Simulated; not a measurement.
# AlAsCl₃H₃: single points with varied inputs

Aim: run AlAsCl₃H₃ under a spread of inputs, and see what each costs and gives.

Program: an electronic-structure code, Gaussian basis. Level of theory: the settings change from run to run. These are calculated values, not measurements.

## 1. The geometry

An earlier PBE0-D4 in a triple-zeta def2 set relaxation fixed the geometry.

SMILES `[Cl][Al-]([Cl])([Cl])[AsH3+]`, 8 atoms, charge 0, spin multiplicity 1.

Atoms are counted from 1 here; the program's logs count them from 0.

Bond lengths: Cl1–Al2 2.104 Å, Al2–Cl3 2.104 Å, Al2–Cl4 2.104 Å, Al2–As5 2.579 Å, As5–H6 1.503 Å, As5–H7 1.503 Å, As5–H8 1.503 Å. Angles: Cl1–Al2–Cl3 117.3°, Cl1–Al2–Cl4 117.3°, Cl1–Al2–As5 99.6°, Cl3–Al2–Cl4 117.3°, Cl3–Al2–As5 99.6°, Cl4–Al2–As5 99.6°, Al2–As5–H6 118.3°, Al2–As5–H7 118.4°, Al2–As5–H8 118.4°, H6–As5–H7 99.3°, H6–As5–H8 99.3°, H7–As5–H8 99.3°.

As a file:

```
Cl   -0.0399   -1.7442    2.0994
Al    0.4426   -1.3626    0.0875
Cl    2.4777   -1.1183   -0.3863
Cl   -0.7921   -2.2263   -1.3806
As   -0.3370    1.0894   -0.0835
H    -1.7840    1.3984    0.1828
H     0.2994    2.1060    0.8229
H    -0.1746    1.8005   -1.3981
```

## 2. wB97/def2-SVPD

Options: charge -1, multiplicity 2, density fitting with def2-universal-jkfit.

in.yaml

```yaml
crystal:
  periodic: [false, false, false]
  atoms:
    - {symbol: Cl, position_ang: [-0.039856, -1.744242, 2.099364]}
    - {symbol: Al, position_ang: [0.442613, -1.362598, 0.087511]}
    - {symbol: Cl, position_ang: [2.477725, -1.118290, -0.386254]}
    - {symbol: Cl, position_ang: [-0.792094, -2.226333, -1.380611]}
    - {symbol: As, position_ang: [-0.337002, 1.089417, -0.083516]}
    - {symbol: H, position_ang: [-1.784003, 1.398353, 0.182815]}
    - {symbol: H, position_ang: [0.299450, 2.106020, 0.822933]}
    - {symbol: H, position_ang: [-0.174632, 1.800471, -1.398142]}
basis:
  gaussian: {orbitals: def2-SVPD, fitting: {mean_field: def2-universal-jkfit}}
total_charge: -1
magnetization: {spin_polarized: true, initial_magnetization: 1}
hamiltonian: {xc: {name: wB97}}
output: {forces: true}
```

On the command line:

```console
$ dft run in.yaml --threads 4 --pin off --events-out ev --progress --plain --max-ram 10444MiB
```

The log of the run:

```text
Functional definition: wB97
  name "wB97"
  cite "Chai & Head-Gordon, J. Chem. Phys. 128, 084106 (2008) doi:10.1063/1.2834918"
  cite "Becke, J. Chem. Phys. 107, 8554 (1997) doi:10.1063/1.475007"
  parameter omega = 0.4/bohr
  parameter cx1 = 1.13116
  parameter cx2 = -2.74915
  parameter cx3 = 12.0900
  parameter cx4 = -5.71642
  parameter css1 = -2.55352
  parameter css2 = 11.8926
  parameter css3 = -26.9452
  parameter css4 = 17.0927
  parameter cos1 = 3.99051
  parameter cos2 = -17.0066
  parameter cos3 = 1.07292
  parameter cos4 = 8.88211
  # The coefficients of nought are those of the uniform gas.
  exchange = spin_sum(e_x_unif_sr(omega)*poly(b97_u_x, 1, cx1, cx2, cx3, cx4)) + exact_x_lr(omega)
  correlation = spin_sum(e_c_pw_same_spin*poly(b97_u_same, 1, css1, css2, css3, css4))
      + integral(e_c_pw_opposite_spin*poly(b97_u_opposite, 1, cos1, cos2, cos3, cos4))
832 factors; integrals over basis functions are off by at most 3.3e-1 eV
832 factors; integrals over basis functions are off by at most 1.3e-3 eV
mean field evaluation 1: about -105041.7676 eV, gradient 1.7e1 eV
mean field evaluation 2: about -105042.8289 eV, gradient 1.4e1 eV
mean field evaluation 4: about -105043.5999 eV, gradient 8.1e-1 eV
mean field evaluation 8: about -105043.6481 eV, gradient 1.4e-1 eV
mean field evaluation 16: about -105043.6509 eV, gradient 1.6e-3 eV
mean field evaluation 32: about -105043.6509 eV, gradient 6.4e-7 eV
mean field -105043.65091932 eV, -3860.2829701412 hartree, gradient 6.9e-7 eV, S^2 0.752695; 6 other end points of the search recorded, 0 dependent functions left out
the calculation of the forces begins
reference -105043.65092343 eV, -3860.2829702923 hartree; 51, 50 occupied and 116, 117 virtual orbitals, 832 factors
Total energy: -105043.65092343 eV, -3860.2829702923 hartree
Atom 0 at    -0.039856    -1.744242     2.099364 Å, force    -0.089664    -0.473847     0.822176 eV/Å
Atom 1 at     0.442613    -1.362598     0.087511 Å, force    -0.320782     1.010745    -0.070701 eV/Å
Atom 2 at     2.477725    -1.118290    -0.386254 Å, force     0.911833    -0.225154    -0.165782 eV/Å
Atom 3 at    -0.792094    -2.226333    -1.380611 Å, force    -0.388541    -0.665674    -0.561225 eV/Å
Atom 4 at    -0.337002     1.089417    -0.083516 Å, force     0.149492    -0.467566     0.032219 eV/Å
Atom 5 at    -1.784003     1.398353     0.182815 Å, force    -0.838415     0.048754     0.172420 eV/Å
Atom 6 at     0.299450     2.106020     0.822933 Å, force     0.432636     0.479617     0.561841 eV/Å
Atom 7 at    -0.174632     1.800471    -1.398142 Å, force     0.143443     0.293125    -0.790948 eV/Å
Dipole moment:    -0.019190     0.060204    -0.004187 e Å
```

Run time: 46 s. Hardware: 4 threads of Arm Neoverse V1, shared host; peak memory 0.93 GiB.

Largest force 1.063 eV/Å, ⟨S²⟩ 0.753.

## 3. r2SCAN0/cc-pVDZ

This run has charge +1, multiplicity 2, atoms shaken by 0.15 Å, finite nuclei, D3(BJ) dispersion.

in.yaml

```yaml
crystal:
  periodic: [false, false, false]
  atoms:
    - {symbol: Cl, position_ang: [0.118467, -1.754781, 1.850578]}
    - {symbol: Al, position_ang: [0.406396, -1.376327, 0.081460]}
    - {symbol: Cl, position_ang: [2.259562, -1.641571, -0.508293]}
    - {symbol: Cl, position_ang: [-0.634656, -2.259309, -1.381704]}
    - {symbol: As, position_ang: [-0.257108, 0.911344, -0.063685]}
    - {symbol: H, position_ang: [-1.979201, 1.565470, 0.113961]}
    - {symbol: H, position_ang: [0.449293, 1.792471, 0.894021]}
    - {symbol: H, position_ang: [-0.154184, 1.934241, -1.418235]}
basis:
  gaussian: {orbitals: cc-pVDZ, nuclear_model: gaussian}
total_charge: 1
magnetization: {spin_polarized: true, initial_magnetization: 1}
hamiltonian: {xc: {name: r2SCAN0}, dispersion: d3bj}
```

The command is unchanged.

The log of the run:

```text
Warning: the engine holds no damping parameters fitted to this dispersion correction and functional, so the run takes those fitted to r2scan0 beside the three-body term, which d3bj leaves out (hamiltonian.dispersion, under Limitations)
Functional definition: r2SCAN0
  name "r2SCAN0"
  cite "Bursch, Neugebauer, Ehlert & Grimme, J. Chem. Phys. 156, 134105 (2022) doi:10.1063/5.0086040"
  cite "Furness, Kaplan, Ning, Perdew & Sun, J. Phys. Chem. Lett. 11, 8208 (2020) doi:10.1021/acs.jpclett.0c02405"
  cite "Furness, Kaplan, Ning, Perdew & Sun, J. Phys. Chem. Lett. 11, 9248 (2020) doi:10.1021/acs.jpclett.0c03077"
  parent r2scan
  parameter a = 0.25
  parameter k0 = 0.174
  parameter k1 = 0.065
  parameter a1 = 4.9479
  exchange = (1 - a)*r2scan_x(k0 = k0, k1 = k1, a1 = a1) + a*exact_x
  correlation = r2scan_c
1222 factors; integrals over basis functions are off by at most 1.2e-3 eV
mean field evaluation 1: about -105035.1067 eV, gradient 2.7e1 eV
mean field evaluation 2: about -104999.1092 eV, gradient 6.6e1 eV
mean field evaluation 4: about -105041.7245 eV, gradient 1.2e1 eV
mean field evaluation 8: about -105042.6584 eV, gradient 9.8e-1 eV
mean field evaluation 16: about -105042.7591 eV, gradient 2.9e-2 eV
mean field evaluation 32: about -105042.7592 eV, gradient 1.2e-4 eV
mean field evaluation 64: about -105042.0962 eV, gradient 2.1e0 eV
mean field -105042.75920117 eV, -3860.2502001034 hartree, gradient 1.4e-5 eV, S^2 0.756602; 7 other end points of the search recorded, 0 dependent functions left out
reference -105042.75921014 eV, -3860.2502004331 hartree; 50, 49 occupied and 64, 65 virtual orbitals, 1222 factors
Total energy: -105042.87039755 eV, -3860.2542864951 hartree
```

Run time: 24 s. Hardware: 4 threads of Arm Neoverse V1, shared host; peak memory 0.61 GiB.

⟨S²⟩ 0.757.

## 4. BHLYP/pcseg-2

Set apart from the defaults: coordinates scaled by 1.25, a point charge of -1.00 e beside it.

in.yaml

```yaml
crystal:
  periodic: [false, false, false]
  atoms:
    - {symbol: Cl, position_ang: [-0.049820, -2.180302, 2.624205]}
    - {symbol: Al, position_ang: [0.553266, -1.703247, 0.109389]}
    - {symbol: Cl, position_ang: [3.097156, -1.397862, -0.482818]}
    - {symbol: Cl, position_ang: [-0.990118, -2.782916, -1.725764]}
    - {symbol: As, position_ang: [-0.421252, 1.361771, -0.104395]}
    - {symbol: H, position_ang: [-2.230004, 1.747941, 0.228519]}
    - {symbol: H, position_ang: [0.374312, 2.632525, 1.028666]}
    - {symbol: H, position_ang: [-0.218290, 2.250589, -1.747678]}
basis:
  gaussian: {orbitals: pcseg-2, point_charges: [{charge: -1.00, position_ang: [6.746, -0.755, 0.957]}]}
hamiltonian: {xc: {name: BHLYP}}
output: {forces: true}
```

The command is unchanged.

The log of the run:

```text
Functional definition: BHLYP
  name "BHLYP"
  cite "Becke, J. Chem. Phys. 98, 1372 (1993) doi:10.1063/1.464304"
  cite "Becke, Phys. Rev. A 38, 3098 (1988) doi:10.1103/PhysRevA.38.3098"
  cite "Lee, Yang & Parr, Phys. Rev. B 37, 785 (1988) doi:10.1103/PhysRevB.37.785"
  parameter a = 0.5
  exchange = (1 - a)*b88_x + a*exact_x
  correlation = lyp_c
1839 factors; their error is unknown
mean field evaluation 1: about -105052.3027 eV, gradient 2.9e1 eV
mean field evaluation 2: about -105050.9874 eV, gradient 3.9e1 eV
mean field evaluation 4: about -105055.3617 eV, gradient 1.3e0 eV
mean field evaluation 8: about -105055.3690 eV, gradient 1.5e-2 eV
mean field evaluation 16: about -105056.5444 eV, gradient 3.3e-4 eV
mean field -105056.54435710 eV, -3860.7567952399 hartree, gradient 2.8e-5 eV, S^2 0.000000; 0 other end points of the search recorded, 0 dependent functions left out
the calculation of the forces begins
reference -105056.54460754 eV, -3860.7568044436 hartree; 50, 50 occupied and 171, 171 virtual orbitals, 1839 factors
Total energy: -105056.54460754 eV, -3860.7568044436 hartree
Atom 0 at    -0.049820    -2.180302     2.624205 Å, force     0.598798     0.673371    -3.186781 eV/Å
Atom 1 at     0.553266    -1.703247     0.109389 Å, force     1.042247    -0.995780     0.029244 eV/Å
Atom 2 at     3.097156    -1.397862    -0.482818 Å, force    -3.668435    -0.344766     0.840264 eV/Å
Atom 3 at    -0.990118    -2.782916    -1.725764 Å, force     1.780968     1.411526     2.274218 eV/Å
Atom 4 at    -0.421252     1.361771    -0.104395 Å, force    -1.059123     3.509344    -0.217800 eV/Å
Atom 5 at    -2.230004     1.747941     0.228519 Å, force     3.273671    -0.552549    -0.629654 eV/Å
Atom 6 at     0.374312     2.632525     1.028666 Å, force    -1.521614    -2.228817    -2.118670 eV/Å
Atom 7 at    -0.218290     2.250589    -1.747678 Å, force    -0.428031    -1.504581     3.032836 eV/Å
Dipole moment:     0.174970     1.218622    -0.069478 e Å
```

Wall time 6.5 s (4 threads of Arm Neoverse V1, shared host); peak memory 0.81 GiB.

Largest force 3.779 eV/Å, dipole 5.92 D.

## 5. B2GP-PLYP/cc-pVTZ

Set apart from the defaults: charge +1, multiplicity 2.

in.yaml

```yaml
crystal:
  periodic: [false, false, false]
  atoms:
    - {symbol: Cl, position_ang: [-0.039856, -1.744242, 2.099364]}
    - {symbol: Al, position_ang: [0.442613, -1.362598, 0.087511]}
    - {symbol: Cl, position_ang: [2.477725, -1.118290, -0.386254]}
    - {symbol: Cl, position_ang: [-0.792094, -2.226333, -1.380611]}
    - {symbol: As, position_ang: [-0.337002, 1.089417, -0.083516]}
    - {symbol: H, position_ang: [-1.784003, 1.398353, 0.182815]}
    - {symbol: H, position_ang: [0.299450, 2.106020, 0.822933]}
    - {symbol: H, position_ang: [-0.174632, 1.800471, -1.398142]}
basis:
  gaussian: {orbitals: cc-pVTZ}
total_charge: 1
magnetization: {spin_polarized: true, initial_magnetization: 1}
hamiltonian: {xc: {name: B2GP-PLYP}}
```

Same command.

The log of the run:

```text
Functional definition: B2GP-PLYP
  name "B2GP-PLYP"
  cite "Karton, Tarnopolsky, Lamère, Schatz & Martin, J. Phys. Chem. A 112, 12868 (2008) doi:10.1021/jp801805p"
  cite "Becke, Phys. Rev. A 38, 3098 (1988) doi:10.1103/PhysRevA.38.3098"
  cite "Lee, Yang & Parr, Phys. Rev. B 37, 785 (1988) doi:10.1103/PhysRevB.37.785"
  parameter a = 0.65
  parameter c = 0.36
  exchange = (1 - a)*b88_x + a*exact_x
  correlation = (1 - c)*lyp_c + c*(mp2_os + mp2_ss)
1320 factors; integrals over basis functions are off by at most 1.1e-3 eV
mean field evaluation 1: about -105007.6660 eV, gradient 2.1e1 eV
mean field evaluation 2: about -105007.8306 eV, gradient 2.1e1 eV
mean field evaluation 4: about -105010.6577 eV, gradient 2.3e0 eV
mean field evaluation 8: about -105010.7133 eV, gradient 2.9e-1 eV
mean field evaluation 16: about -105010.7176 eV, gradient 5.7e-3 eV
mean field evaluation 32: about -105010.7176 eV, gradient 7.9e-5 eV
mean field evaluation 64: about -105010.6980 eV, gradient 1.2e0 eV
mean field evaluation 96: about -105010.7022 eV, gradient 1.9e-1 eV
mean field evaluation 128: about -105010.6704 eV, gradient 7.1e-7 eV
mean field -105010.71762694 eV, -3859.0726939691 hartree, gradient 6.4e-6 eV, S^2 0.765412; 7 other end points of the search recorded, 0 dependent functions left out
29 core orbitals not correlated: weight in the atoms' cores, before any rotation towards them, 1.000 or more for the frozen orbitals, at most 0.000 for the correlated occupied ones
reference -105010.71777612 eV, -3859.0726994515 hartree; 21, 20 occupied and 171, 172 virtual orbitals, 1320 factors
second order -27.14309588 eV of doubles, -0.00000000 eV of singles
Total energy: -105020.48929064 eV, -3859.4317959866 hartree
```

Wall time 2.3 min (4 threads of Arm Neoverse V1, shared host); peak memory 1.2 GiB.

⟨S²⟩ 0.765.

(Part 1 of 2 ends here.)
